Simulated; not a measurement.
# FeNi: from a guess to a relaxed structure, part 2 of 2

Where does this trial cell of FeNi go when cell and atoms are let free?

DFT PBE, scalar-relativistic, plane waves, PAW.

## Step 4: Final relaxation

The end of the coarse run is made exact in the group found at a tolerance of 0.06 Å and reduced to its primitive cell.

File input.yaml:

```yaml
crystal:
  lattice:
    - [0.0, 2.3699821044, 2.3699821044]
    - [2.3699821044, 0.0, 2.3699821044]
    - [2.3699821044, 2.3699821044, 0.0]
  atoms:
    - { symbol: Fe, position: [0.0, 0.0, 0.0], spin: 3.17 }
    - { symbol: Ni, position: [0.5, 0.5, 0.5], spin: 0.88 }
basis:
  ecutwfc: 420
kpoints:
  mp_grid: { grid: [20, 20, 20] }
hamiltonian:
  xc: pbe
scf:
  occupations: { method: gaussian, width: 0.1 }
output:
  forces: true
  stress: true
  eigenvalues: true
  populations: true
magnetization:
  spin_polarized: true
relax:
  adjacent_minimum: "off"
  f_tol: 0.01
  max_steps: 80
  cell: { stress_tol: 0.05 }
```

Launch:

```
$ dft run input.yaml --threads 1 --pin off --max-ram 2560MiB --backend cpu --events-out ev --progress --plain --runs-dir out
```

Output:

```text
Warning: RAYON_NUM_THREADS=1 ignored (pool sized by the plan → 1); use --threads N
[... 9 set-up lines as earlier in the session ...]
Crystal: 2 atoms, lattice volume = 26.624 Å³
Basis set: ecut = 420 eV, 531 PW (Γ), exchange–correlation on 48×48×48 points (8 copies of the dense FFT grid, shifted against one another)
Bands: 24, of which v1, the nominal top of the filled ones, is band 17 counted from 1 (16 counted from 0)
[... 1 set-up line as earlier in the session ...]
Space group: Fm-3m (ITA 225), of the structure as read, at distance tolerance 3.0e-5 Å
Magnetic group: BNS 225.116 (UNI 1618), of the structure as read, at distance tolerance 3.0e-5 Å
k-points: 256 of 8000
[... 6 set-up lines as earlier in the session ...]
Starting moments: Σ|m| = 4.05 μB on 2 of 2 sites
[... 2 set-up lines as earlier in the session ...]
iter 1 solved again at ethr=1.91e-3 eV; its pass at ethr=3.10e-3 eV (dr2=6.48e-1 eV) is discarded
SCF iter   1: F=—  HF=-10317.527165 eV  |F-HF|=—  |Δ(HF+E_count)|=         —  Δρ=5.30e-2 (↑1.95e-2 ↓5.30e-2)  dr2=6.51e-1  dr2_m=1.70e-1  M=3.942 μB ∫|m|=3.995 μB  β_m=0.30  ethr=1.91e-3  ⟨swp⟩=1.0  Hψ=60964  notcnv=0
Mixer restart at iter 1: flushing history
preconditioner: auto → Kerker (q_TF=auto, 2.842 Å⁻¹)  [metal: Δε(μ)=0.003 eV  Ē_g=8.877 eV  σ=0.100 eV  W_gap=0.02  n_scr=14 (ndim 8)  ℏωp=30.5 eV  f_vac=0.000  D(μ)=1.60/eV (n_scr^D=14)]
spin=Collinear: Kerker preconditioning applied to the charge; magnetization (m = ρ↑ − ρ↓) channel mixes plain (no charge-response kernel on spin).
SCF iter   2: F=—  HF=-10317.711790 eV  |F-HF|=—  |Δ(HF+E_count)|=   1.85e-1  Δρ=3.00e-2 (↑2.41e-2 ↓3.00e-2)  dr2=2.12e-1  dr2_m=1.16e-1  M=3.958 μB ∫|m|=4.026 μB  β_m=0.43  ethr=1.91e-3  ⟨swp⟩=2.3  Hψ=17708  notcnv=0
SCF iter   3: F=—  HF=-10318.386997 eV  |F-HF|=—  |Δ(HF+E_count)|=         —  Δρ=1.97e-2 (↑1.97e-2 ↓1.69e-2)  dr2=1.07e-1  dr2_m=4.77e-2  M=3.924 μB ∫|m|=4.019 μB  β_m=0.43  ethr=6.25e-4  ⟨swp⟩=2.3  Hψ=19820  notcnv=0  defer=483
Mixer restart at iter 3: flushing history
SCF iter   4: F=—  HF=-10318.756345 eV  |F-HF|=—  |Δ(HF+E_count)|=   3.69e-1  Δρ=1.31e-2 (↑1.21e-2 ↓1.31e-2)  dr2=9.27e-2  dr2_m=1.29e-2  M=3.865 μB ∫|m|=3.980 μB  β_m=0.72  ethr=3.14e-4  ⟨swp⟩=2.8  Hψ=20270  notcnv=0  defer=818
SCF iter   5: F=—  HF=-10319.051065 eV  |F-HF|=—  |Δ(HF+E_count)|=   2.95e-1  Δρ=6.89e-3 (↑4.50e-3 ↓6.89e-3)  dr2=2.00e-2  dr2_m=8.22e-4  M=3.794 μB ∫|m|=3.940 μB  β_m=0.80  ethr=2.73e-4  ⟨swp⟩=2.4  Hψ=20975  notcnv=0  defer=820
SCF iter   6: F=—  HF=-10319.055041 eV  |F-HF|=—  |Δ(HF+E_count)|=   3.98e-3  Δρ=7.09e-3 (↑6.06e-3 ↓7.09e-3)  dr2=3.34e-2  dr2_m=4.41e-4  M=3.787 μB ∫|m|=3.934 μB  β_m=0.66  ethr=5.87e-5  ⟨swp⟩=2.0  Hψ=26348  notcnv=0  defer=857
SCF iter   7: F=—  HF=-10319.048400 eV  |F-HF|=—  |Δ(HF+E_count)|=   6.64e-3  Δρ=4.40e-3 (↑2.59e-3 ↓4.40e-3)  dr2=5.97e-3  dr2_m=5.96e-4  M=3.783 μB ∫|m|=3.932 μB  β_m=0.83  ethr=5.87e-5  ⟨swp⟩=2.3  Hψ=20229  notcnv=0  defer=855
SCF iter   8: F=—  HF=-10319.049101 eV  |F-HF|=—  |Δ(HF+E_count)|=   7.01e-4  Δρ=1.93e-3 (↑1.93e-3 ↓1.63e-3)  dr2=2.57e-3  dr2_m=1.47e-5  M=3.785 μB ∫|m|=3.934 μB  β_m=0.69  ethr=1.76e-5  ⟨swp⟩=2.1  Hψ=20586  notcnv=0  defer=857
SCF iter   9: F=—  HF=-10319.048510 eV  |F-HF|=—  |Δ(HF+E_count)|=   5.91e-4  Δρ=4.88e-4 (↑4.88e-4 ↓4.03e-4)  dr2=1.83e-4  dr2_m=2.09e-6  M=3.783 μB ∫|m|=3.932 μB  β_m=0.72  ethr=7.56e-6  ⟨swp⟩=2.2  Hψ=17513  notcnv=0  defer=856
SCF iter  10: F=—  HF=-10319.048497 eV  |F-HF|=—  |Δ(HF+E_count)|=   1.31e-5  Δρ=2.12e-4 (↑1.54e-4 ↓2.12e-4)  dr2=2.23e-5  dr2_m=1.07e-6  M=3.782 μB ∫|m|=3.932 μB  β_m=0.86  ethr=5.38e-7  ⟨swp⟩=1.4  Hψ=13969  notcnv=0  defer=856
SCF iter  11: F=—  HF=-10319.048501 eV  |F-HF|=—  |Δ(HF+E_count)|=   4.79e-6  Δρ=8.16e-5 (↑5.30e-5 ↓8.16e-5)  dr2=2.74e-6  dr2_m=1.08e-7  M=3.782 μB ∫|m|=3.932 μB  β_m=0.93  ethr=6.56e-8  ⟨swp⟩=1.7  Hψ=13814  notcnv=0  defer=856
SCF iter  12: F=—  HF=-10319.048502 eV  |F-HF|=—  |Δ(HF+E_count)|=   5.89e-7  Δρ=4.78e-5 (↑2.04e-5 ↓4.78e-5)  dr2=8.19e-7  dr2_m=6.03e-8  M=3.783 μB ∫|m|=3.932 μB  β_m=0.97  ethr=8.06e-9  ⟨swp⟩=2.3  Hψ=19134  notcnv=0  defer=856
SCF iter  13: F=—  HF=-10319.048502 eV  |F-HF|=—  |Δ(HF+E_count)|=   4.14e-8  Δρ=2.39e-5 (↑1.00e-5 ↓2.39e-5)  dr2=2.18e-7  dr2_m=1.30e-8  M=3.783 μB ∫|m|=3.932 μB  β_m=0.98  ethr=2.41e-9  ⟨swp⟩=1.3  Hψ=12738  notcnv=0  defer=856
SCF iter  14: F=—  HF=-10319.048502 eV  |F-HF|=—  |Δ(HF+E_count)|=   1.71e-8  Δρ=4.77e-6 (↑9.50e-7 ↓4.77e-6)  dr2=5.92e-9  dr2_m=1.17e-9  M=3.783 μB ∫|m|=3.932 μB  β_m=0.93  ethr=6.43e-10  ⟨swp⟩=2.0  Hψ=14200  notcnv=0  defer=856
SCF iter  15: F=-10319.048502 eV  HF=-10319.048502 eV  |F-HF|=1.64e-8  |Δ(HF+E_count)|=   2.37e-9  Δρ=6.57e-6 (↑2.34e-6 ↓6.57e-6)  dr2=1.66e-8  dr2_m=1.18e-9  M=3.783 μB ∫|m|=3.932 μB  ethr=1.74e-11  ⟨swp⟩=6.8  Hψ=44775  notcnv=0
SCF 1 converged in 15 iterations: F = -10319.048502 eV  dr2 = 1.66e-8
relax step   1: F+E_penalty+E_count = -10319.04850208 eV  Δ(F+E_penalty+E_count) = +0.000e0 eV  max|allowed force component| = 4.615e-29 eV/Å  Δτ_max = 0.0000 Å  P = +0.497 GPa  Ω = 26.624 Å³  (15 SCF iters, dr2 threshold 1.00e-7 eV, accepted)
Crystal: 2 atoms, lattice volume = 26.676 Å³
Initial density: handed on by an earlier stage of this run
Starting moments: Σ|m| = 4.05 μB on 2 of 2 sites; this step starts from the density that it was given
Initial wavefunctions: those handed on with the density
iter 1 solved again at ethr=9.00e-8 eV; its pass at ethr=3.10e-3 eV (dr2=3.06e-5 eV) is discarded
SCF iter   1: F=—  HF=-10319.048602 eV  |F-HF|=—  |Δ(HF+E_count)|=         —  Δρ=3.57e-4 (↑3.57e-4 ↓1.43e-4)  dr2=3.12e-5  dr2_m=6.83e-6  M=3.785 μB ∫|m|=3.935 μB  β_m=0.65  ethr=9.00e-8  ⟨swp⟩=2.1  Hψ=56921  notcnv=0
preconditioner: auto → none  [metal: Δε(μ)=0.003 eV  Ē_g=9.345 eV  σ=0.100 eV  W_gap=0.02  n_scr=0 (ndim 8)  ℏωp=30.5 eV  f_vac=0.000  D(μ)=1.46/eV (n_scr^D=14)]
SCF iter   2: F=—  HF=-10319.048605 eV  |F-HF|=—  |Δ(HF+E_count)|=   3.33e-6  Δρ=3.04e-4 (↑3.04e-4 ↓2.86e-4)  dr2=5.14e-5  dr2_m=3.88e-7  M=3.784 μB ∫|m|=3.935 μB  β_m=0.30  ethr=9.00e-8  ⟨swp⟩=2.0  Hψ=20500  notcnv=0
SCF iter   3: F=—  HF=-10319.048591 eV  |F-HF|=—  |Δ(HF+E_count)|=   1.44e-5  Δρ=8.20e-5 (↑5.10e-5 ↓8.20e-5)  dr2=3.66e-7  dr2_m=9.58e-7  M=3.785 μB ∫|m|=3.935 μB  β_m=0.48  ethr=9.00e-8  ⟨swp⟩=2.4  Hψ=18602  notcnv=0
SCF iter   4: F=—  HF=-10319.048595 eV  |F-HF|=—  |Δ(HF+E_count)|=   4.27e-6  Δρ=5.93e-5 (↑5.28e-5 ↓5.93e-5)  dr2=4.79e-7  dr2_m=5.95e-7  M=3.785 μB ∫|m|=3.936 μB  β_m=0.62  ethr=1.08e-9  ⟨swp⟩=2.0  Hψ=20529  notcnv=0
SCF iter   5: F=—  HF=-10319.048599 eV  |F-HF|=—  |Δ(HF+E_count)|=   3.91e-6  Δρ=3.09e-5 (↑1.34e-5 ↓3.09e-5)  dr2=3.35e-7  dr2_m=4.34e-8  M=3.785 μB ∫|m|=3.936 μB  β_m=0.81  ethr=1.08e-9  ⟨swp⟩=2.0  Hψ=20024  notcnv=0
SCF iter   6: F=—  HF=-10319.048600 eV  |F-HF|=—  |Δ(HF+E_count)|=   6.92e-7  Δρ=6.17e-6 (↑6.17e-6 ↓1.87e-6)  dr2=5.09e-9  dr2_m=3.02e-9  M=3.786 μB ∫|m|=3.936 μB  β_m=0.91  ethr=9.87e-10  ⟨swp⟩=2.0  Hψ=19422  notcnv=0
SCF iter   7: F=-10319.048600 eV  HF=-10319.048600 eV  |F-HF|=2.88e-8  |Δ(HF+E_count)|=   3.15e-9  Δρ=9.69e-6 (↑3.02e-6 ↓9.69e-6)  dr2=3.15e-8  dr2_m=3.50e-9  M=3.786 μB ∫|m|=3.936 μB  ethr=1.50e-11  ⟨swp⟩=1.6  Hψ=35820  notcnv=0
SCF 2 converged in 7 iterations: F = -10319.048600 eV  dr2 = 3.15e-8
relax step   2: F+E_penalty+E_count = -10319.04859976 eV  Δ(F+E_penalty+E_count) = -9.767e-5 eV  max|allowed force component| = 1.972e-29 eV/Å  Δτ_max = 0.0000 Å  P = +0.236 GPa  Ω = 26.676 Å³  energy of the carried Pulay correction = -2.301e-5 eV  (7 SCF iters, dr2 threshold 2.00e-7 eV, accepted)
Crystal: 2 atoms, lattice volume = 26.724 Å³
iter 1 solved again at ethr=7.47e-8 eV; its pass at ethr=3.10e-3 eV (dr2=2.54e-5 eV) is discarded
SCF iter   1: F=—  HF=-10319.048616 eV  |F-HF|=—  |Δ(HF+E_count)|=         —  Δρ=3.17e-4 (↑3.17e-4 ↓1.33e-4)  dr2=2.56e-5  dr2_m=5.24e-6  M=3.787 μB ∫|m|=3.939 μB  β_m=0.65  ethr=7.47e-8  ⟨swp⟩=2.1  Hψ=56902  notcnv=0
preconditioner: auto → none  [metal: Δε(μ)=0.004 eV  Ē_g=9.332 eV  σ=0.100 eV  W_gap=0.02  n_scr=0 (ndim 8)  ℏωp=30.5 eV  f_vac=0.000  D(μ)=1.45/eV (n_scr^D=14)]
SCF iter   2: F=—  HF=-10319.048619 eV  |F-HF|=—  |Δ(HF+E_count)|=   2.65e-6  Δρ=2.75e-4 (↑2.75e-4 ↓2.57e-4)  dr2=4.20e-5  dr2_m=3.15e-7  M=3.787 μB ∫|m|=3.938 μB  β_m=0.29  ethr=7.47e-8  ⟨swp⟩=2.0  Hψ=20500  notcnv=0
SCF iter   3: F=—  HF=-10319.048607 eV  |F-HF|=—  |Δ(HF+E_count)|=   1.18e-5  Δρ=7.30e-5 (↑4.16e-5 ↓7.30e-5)  dr2=3.28e-7  dr2_m=7.03e-7  M=3.787 μB ∫|m|=3.939 μB  β_m=0.48  ethr=7.47e-8  ⟨swp⟩=2.4  Hψ=18385  notcnv=0
SCF iter   4: F=—  HF=-10319.048610 eV  |F-HF|=—  |Δ(HF+E_count)|=   3.44e-6  Δρ=5.19e-5 (↑4.64e-5 ↓5.19e-5)  dr2=3.61e-7  dr2_m=4.61e-7  M=3.788 μB ∫|m|=3.939 μB  β_m=0.63  ethr=9.65e-10  ⟨swp⟩=2.0  Hψ=20508  notcnv=0
SCF iter   5: F=—  HF=-10319.048614 eV  |F-HF|=—  |Δ(HF+E_count)|=   3.23e-6  Δρ=2.83e-5 (↑1.18e-5 ↓2.83e-5)  dr2=2.74e-7  dr2_m=3.74e-8  M=3.788 μB ∫|m|=3.939 μB  β_m=0.82  ethr=9.65e-10  ⟨swp⟩=2.0  Hψ=19986  notcnv=0
SCF iter   6: F=—  HF=-10319.048614 eV  |F-HF|=—  |Δ(HF+E_count)|=   5.87e-7  Δρ=5.78e-6 (↑5.78e-6 ↓1.87e-6)  dr2=5.74e-9  dr2_m=2.31e-9  M=3.788 μB ∫|m|=3.939 μB  β_m=0.91  ethr=8.05e-10  ⟨swp⟩=2.0  Hψ=19609  notcnv=0
SCF iter   7: F=-10319.048614 eV  HF=-10319.048614 eV  |F-HF|=2.27e-8  |Δ(HF+E_count)|=   1.92e-9  Δρ=8.58e-6 (↑2.80e-6 ↓8.58e-6)  dr2=2.48e-8  dr2_m=2.72e-9  M=3.788 μB ∫|m|=3.939 μB  ethr=1.69e-11  ⟨swp⟩=1.9  Hψ=35475  notcnv=0
SCF 3 converged in 7 iterations: F = -10319.048614 eV  dr2 = 2.48e-8
relax step   3: F+E_penalty+E_count = -10319.04861420 eV  Δ(F+E_penalty+E_count) = -1.444e-5 eV  max|allowed force component| = 2.012e-29 eV/Å  Δτ_max = 0.0000 Å  P = +0.001 GPa  Ω = 26.724 Å³  energy of the carried Pulay correction = -4.391e-5 eV  (7 SCF iters, dr2 threshold 1.40e-7 eV, accepted)
Initial wavefunctions: pseudopotential atomic-orbital guess (no wavefunctions were taken with the density)
iter 1 solved again at ethr=6.66e-9 eV; its pass at ethr=3.10e-3 eV (dr2=2.26e-6 eV) is discarded
SCF iter   1: F=—  HF=-10319.048325 eV  |F-HF|=—  |Δ(HF+E_count)|=         —  Δρ=3.00e-4 (↑3.00e-4 ↓1.03e-4)  dr2=8.05e-7  dr2_m=3.65e-6  M=3.788 μB ∫|m|=3.939 μB  β_m=0.65  ethr=6.66e-9  ⟨swp⟩=3.9  Hψ=87798  notcnv=0
preconditioner: auto → none  [metal: Δε(μ)=0.003 eV  Ē_g=9.331 eV  σ=0.100 eV  W_gap=0.02  n_scr=0 (ndim 8)  ℏωp=30.5 eV  f_vac=0.000  D(μ)=1.45/eV (n_scr^D=14)]
SCF iter   2: F=—  HF=-10319.048616 eV  |F-HF|=—  |Δ(HF+E_count)|=   2.91e-4  Δρ=1.05e-4 (↑1.05e-4 ↓3.64e-5)  dr2=1.22e-7  dr2_m=4.48e-7  M=3.788 μB ∫|m|=3.939 μB  β_m=0.64  ethr=2.37e-9  ⟨swp⟩=1.0  Hψ=12288  notcnv=0
SCF iter   3: F=—  HF=-10319.048657 eV  |F-HF|=—  |Δ(HF+E_count)|=   4.07e-5  Δρ=2.09e-5 (↑2.09e-5 ↓2.00e-5)  dr2=2.41e-7  dr2_m=2.48e-9  M=3.788 μB ∫|m|=3.939 μB  β_m=0.45  ethr=3.59e-10  ⟨swp⟩=2.0  Hψ=21016  notcnv=0
SCF iter   4: F=—  HF=-10319.048657 eV  |F-HF|=—  |Δ(HF+E_count)|=   4.89e-8  Δρ=2.12e-6 (↑2.12e-6 ↓5.74e-7)  dr2=8.71e-10  dr2_m=2.82e-10  M=3.788 μB ∫|m|=3.939 μB  β_m=0.44  ethr=3.59e-10  ⟨swp⟩=2.0  Hψ=19970  notcnv=0
SCF iter   5: F=—  HF=-10319.048657 eV  |F-HF|=—  |Δ(HF+E_count)|=   1.46e-7  Δρ=8.55e-7 (↑8.55e-7 ↓4.01e-7)  dr2=1.84e-10  dr2_m=6.10e-11  M=3.788 μB ∫|m|=3.939 μB  β_m=0.57  ethr=2.56e-12  ⟨swp⟩=2.0  Hψ=20563  notcnv=0
SCF iter   6: F=—  HF=-10319.048657 eV  |F-HF|=—  |Δ(HF+E_count)|=  4.82e-10  Δρ=6.31e-7 (↑6.31e-7 ↓2.89e-7)  dr2=1.05e-10  dr2_m=2.27e-11  M=3.788 μB ∫|m|=3.939 μB  β_m=0.72  ethr=1.00e-12  ⟨swp⟩=2.1  Hψ=16030  notcnv=0
SCF iter   7: F=—  HF=-10319.048657 eV  |F-HF|=—  |Δ(HF+E_count)|=  1.36e-10  Δρ=3.55e-7 (↑1.50e-7 ↓3.55e-7)  dr2=4.29e-11  dr2_m=5.28e-12  M=3.788 μB ∫|m|=3.939 μB  β_m=0.86  ethr=1.00e-12  ⟨swp⟩=2.1  Hψ=15662  notcnv=0
SCF iter   8: F=—  HF=-10319.048657 eV  |F-HF|=—  |Δ(HF+E_count)|=  3.46e-11  Δρ=2.88e-7 (↑1.03e-7 ↓2.88e-7)  dr2=2.38e-11  dr2_m=4.23e-12  M=3.788 μB ∫|m|=3.939 μB  β_m=0.93  ethr=1.00e-12  ⟨swp⟩=1.0  Hψ=12288  notcnv=0
SCF iter   9: F=—  HF=-10319.048657 eV  |F-HF|=—  |Δ(HF+E_count)|=  4.18e-11  Δρ=1.07e-7 (↑5.53e-8 ↓1.07e-7)  dr2=5.07e-12  dr2_m=4.60e-13  M=3.788 μB ∫|m|=3.939 μB  β_m=0.89  ethr=1.00e-12  ⟨swp⟩=1.4  Hψ=12895  notcnv=0
SCF iter  10: F=—  HF=-10319.048657 eV  |F-HF|=—  |Δ(HF+E_count)|=  3.64e-12  Δρ=6.37e-8 (↑1.23e-8 ↓6.37e-8)  dr2=1.24e-12  dr2_m=2.41e-13  M=3.788 μB ∫|m|=3.939 μB  β_m=0.94  ethr=1.00e-12  ⟨swp⟩=1.0  Hψ=12288  notcnv=0
SCF iter  11: F=—  HF=-10319.048657 eV  |F-HF|=—  |Δ(HF+E_count)|=    0.00e0  Δρ=5.01e-8 (↑5.61e-9 ↓5.01e-8)  dr2=7.71e-13  dr2_m=1.32e-13  M=3.788 μB ∫|m|=3.939 μB  β_m=0.97  ethr=1.00e-12  ⟨swp⟩=1.0  Hψ=12288  notcnv=0
SCF iter  12: F=-10319.048657 eV  HF=-10319.048657 eV  |F-HF|=0.00e0  |Δ(HF+E_count)|=    0.00e0  Δρ=3.58e-8 (↑1.21e-8 ↓3.58e-8)  dr2=4.71e-13  dr2_m=3.89e-14  M=3.788 μB ∫|m|=3.939 μB  ethr=1.00e-12  ⟨swp⟩=3.6  Hψ=45694  notcnv=0
SCF 4 converged in 12 iterations: F = -10319.048657 eV  dr2 = 4.71e-13
relax step   4: F+E_penalty+E_count = -10319.04865680 eV  Δ(F+E_penalty+E_count) = -4.260e-5 eV  max|allowed force component| = 1.249e-29 eV/Å  Δτ_max = 0.0000 Å  P = -0.002 GPa  Ω = 26.724 Å³  stress off target by 1.82e-3 GPa  SCF on the basis re-selected at this cell (its energy is not comparable with the rows above)  (12 SCF iters)
basis re-selected at this cell: Δ(F+E_penalty+E_count) = -4.260e-5 eV, ΔP = -0.002 GPa vs the last step (what re-selecting the basis moved, of the pressure what is left beyond the Pulay correction that the steps carried, after the strain that the cell walked since its last selection, with what the two solves' SCF thresholds leave and, on support functions, any second-order correction that the steps lacked; it is no measure of the basis error at this ecutwfc). This SCF's stress stands 1.82e-3 GPa from its target on what of the cell is left free (relax.cell.stress_tol is 5.00e-2 GPa) and its largest allowed force component is 1.25e-29 eV/Å (relax.f_tol is 1.00e-2 eV/Å): within both
SCF converged after 12 iterations
Magnetization: 3.7882 μB (18.8941 up, 15.1059 down)
Absolute magnetization: 3.9404 μB (∫|ρ↑−ρ↓|, with the PAW one-centre terms)
Spin contamination: 0.0554 ħ² per cell (⟨S²⟩ above its minimum at these occupations)
Per-site moments (μB) at R_I (Å): [(2.923838421497733, 0.978851359519915), (0.8347664887113398, 0.978851359519915)]
Free energy (F): -10319.048657 eV
Harris-Foulkes:  -10319.048657 eV  (|F-HF|=0.00e0)
Internal energy: -10319.041410 eV  (E = F + TS)
E sigma→0 (E₀):  -10319.045033 eV
Entropy (-TS):   -0.007247 eV (-3.623 meV/atom)
Fermi energy:    14.979079 eV
--- Per-component energies (eV) ---
  E_band       = -616.752813
  E_kinetic    = 629.167075
  E_local      = -6227.168062  (includes V_loc(G=0)·N_el)
  E_nonlocal   = 861.536069
  E_hartree    = 2605.091760
  E_xc         = -200.024196
  E_vxc        = -257.514707  (∫ρ·V_xc dr)
  E_paw        = -3001.254543  (= ΣΔE_a)
  E_vpaw       = -832.957996  (= ΣTr[D̂ρ^β])
  E_aug_tail   = 0.001330  (compensation charges beyond the density's cutoff)
  E_ewald      = -4986.390843
  E_smearing   = -0.007247  (= −TS)
  E_closure    = 0.000000  (closes the sum)
  Σ components = -10319.048657   (vs F -10319.048657, Δ=0.00e0)
--- Forces (eV/Å), atoms counted from 1 ---
  atom   1  Fe    -0.00000000     0.00000000     0.00000000
  atom   2  Ni     0.00000000    -0.00000000    -0.00000000
  max |Σ_I F_I| component: 2.13e-29 eV/Å
--- Stress (GPa, compression-positive) ---
       -0.001824      -0.000000      -0.000000
       -0.000000      -0.001824      -0.000000
       -0.000000      -0.000000      -0.001824
  P = ⅓ Tr σ = -0.0018 GPa (-0.018 kbar)
--- Band table (eV; the first three rows and the last of 512) ---
  k-point 0 ↑: bands = ["-88.7346", "-73.8864", "-49.1251", "-49.1251", "-49.1251", "-39.9247", "-39.9247", "-39.9247", "6.8444", "10.8283", "10.8283", "10.9199", "10.9199", "10.9199", "13.9157", "13.9157", "13.9157", "14.9844", "14.9844", "25.9476", "25.9476", "25.9476", "27.6881", "30.9005"]
  k-point 1 ↑: bands = ["-88.7346", "-73.8864", "-49.1252", "-49.1251", "-49.1251", "-39.9251", "-39.9248", "-39.9248", "6.8985", "10.8449", "10.8449", "10.9182", "10.9401", "10.9401", "13.9000", "13.9036", "13.9036", "14.9463", "14.9463", "25.4833", "25.9363", "25.9363", "27.6090", "31.0144"]
  k-point 2 ↑: bands = ["-88.7345", "-73.8863", "-49.1256", "-49.1251", "-49.1251", "-39.9263", "-39.9252", "-39.9252", "7.0599", "10.8944", "10.8944", "10.9140", "11.0004", "11.0004", "13.8544", "13.8674", "13.8674", "14.8348", "14.8348", "24.3351", "25.9097", "25.9097", "27.6025", "31.3392"]
  k-point 255 ↓: bands = ["-87.6789", "-70.4680", "-48.1051", "-48.1051", "-48.1020", "-36.5947", "-36.5947", "-36.5931", "12.1953", "12.1953", "12.3406", "12.5149", "13.4359", "14.1715", "14.4036", "15.6117", "15.6117", "16.1044", "17.5525", "17.5525", "19.5421", "19.6641", "31.0133", "31.0133"]
--- Relaxed structure (3 steps of the walk, 3 accepted, 1 SCFs on fresh bases) ---
  F+E_penalty+E_count = -10319.04865680 eV   max|allowed force component| = 1.249e-29 eV/Å   (the final SCF, on the basis selected at the relaxed cell)
  cell:  # Å, volume = 26.7244 Å³
    - [2.063625673322714e-33, 2.3729729927755514, 2.3729729927755514]
    - [2.3729729927755514, 1.6578494517870176e-33, 2.3729729927755514]
    - [2.3729729927755514, 2.3729729927755514, 2.861631094558601e-33]
  atoms:
    - { symbol: Fe, position: [4.1002081614082225e-37, -4.629267279006304e-37, -4.629267278937014e-37] }
    - { symbol: Ni, position: [0.5, 0.5, 0.5] }
--- Löwdin populations: 2 sites ---
  site symbol       q [e]    m [muB]
     0     Fe     15.7097     3.0328
     1     Ni     17.8447     0.8165
  spilling = 0.013103 (of n_electrons = 34.000000)
```

Run time: 1.7 min. Hardware: 1 thread of Arm Neoverse V1, shared host; peak memory 0.55 GiB.

Relaxation path:

```csv
step,energy from step 1 (eV/cell),largest force component (eV/Å),pressure (GPa),volume (Å³)
1,0.0000,0.0000,0.50,26.62
2,-0.0001,0.0000,0.24,26.68
3,-0.0001,0.0000,0.00,26.72
4,-0.0002,0.0000,0.00,26.72
```

Step 1 is the start. Step 4 repeats the geometry before it on a plane-wave basis chosen anew for that cell, so its energy need not be comparable with the rows above.

Lengths and angles in the start's conventional setting:

|  | before | after | change |
| --- | --- | --- | --- |
| a (Å) | 4.740 | 4.746 | +0.1 % |
| b (Å) | 4.740 | 4.746 | +0.1 % |
| c (Å) | 4.740 | 4.746 | +0.1 % |
| volume (Å³/atom) | 13.31 | 13.36 | +0.4 % |
| shortest distance (Å) | 2.370 | 2.373 | +0.1 % |
| space group (0.01 Å) | Fm-3m | Fm-3m | same |

Forces and stress were held to the start's 48 operations: a distortion of lower symmetry was not tested.

Per atom:

| atom | moment in the atom's sphere (μB) | Löwdin electrons |
| --- | --- | --- |
| Fe1 | 2.92 | 15.71 |
| Ni2 | 0.83 | 17.84 |

The Löwdin counts miss 0.45 of the 34 electrons, which the atomic orbitals do not span, so they are no charges.

## Step 5: Outcome

The summary covers parts 1 to 2. Changes of volume or cell count from the first structure of part 1.

| quantity | value |
| --- | --- |
| symmetry at the end (tolerance 0.05 Å) | space group Fm-3m (No. 225) |
| conventional cell | a = 4.746 Å, b = 4.746 Å, c = 4.746 Å, α = 90.00°, β = 90.00°, γ = 90.00° |
| volume | 13.36 Å³/atom |
| energy over the elements | +0.58 eV/atom |
| gap on the mesh | none (metal) |
| total moment | 3.79 μB/cell |

**Reading.** The space group Fm-3m (No. 225) is kept, and the volume per atom grows by 25.7 % from the first guess. With a positive formation energy it can't be a ground state. No finished test with a distortion of lower symmetry is shown, so the end may be a saddle point. Other magnetic orders were not searched.
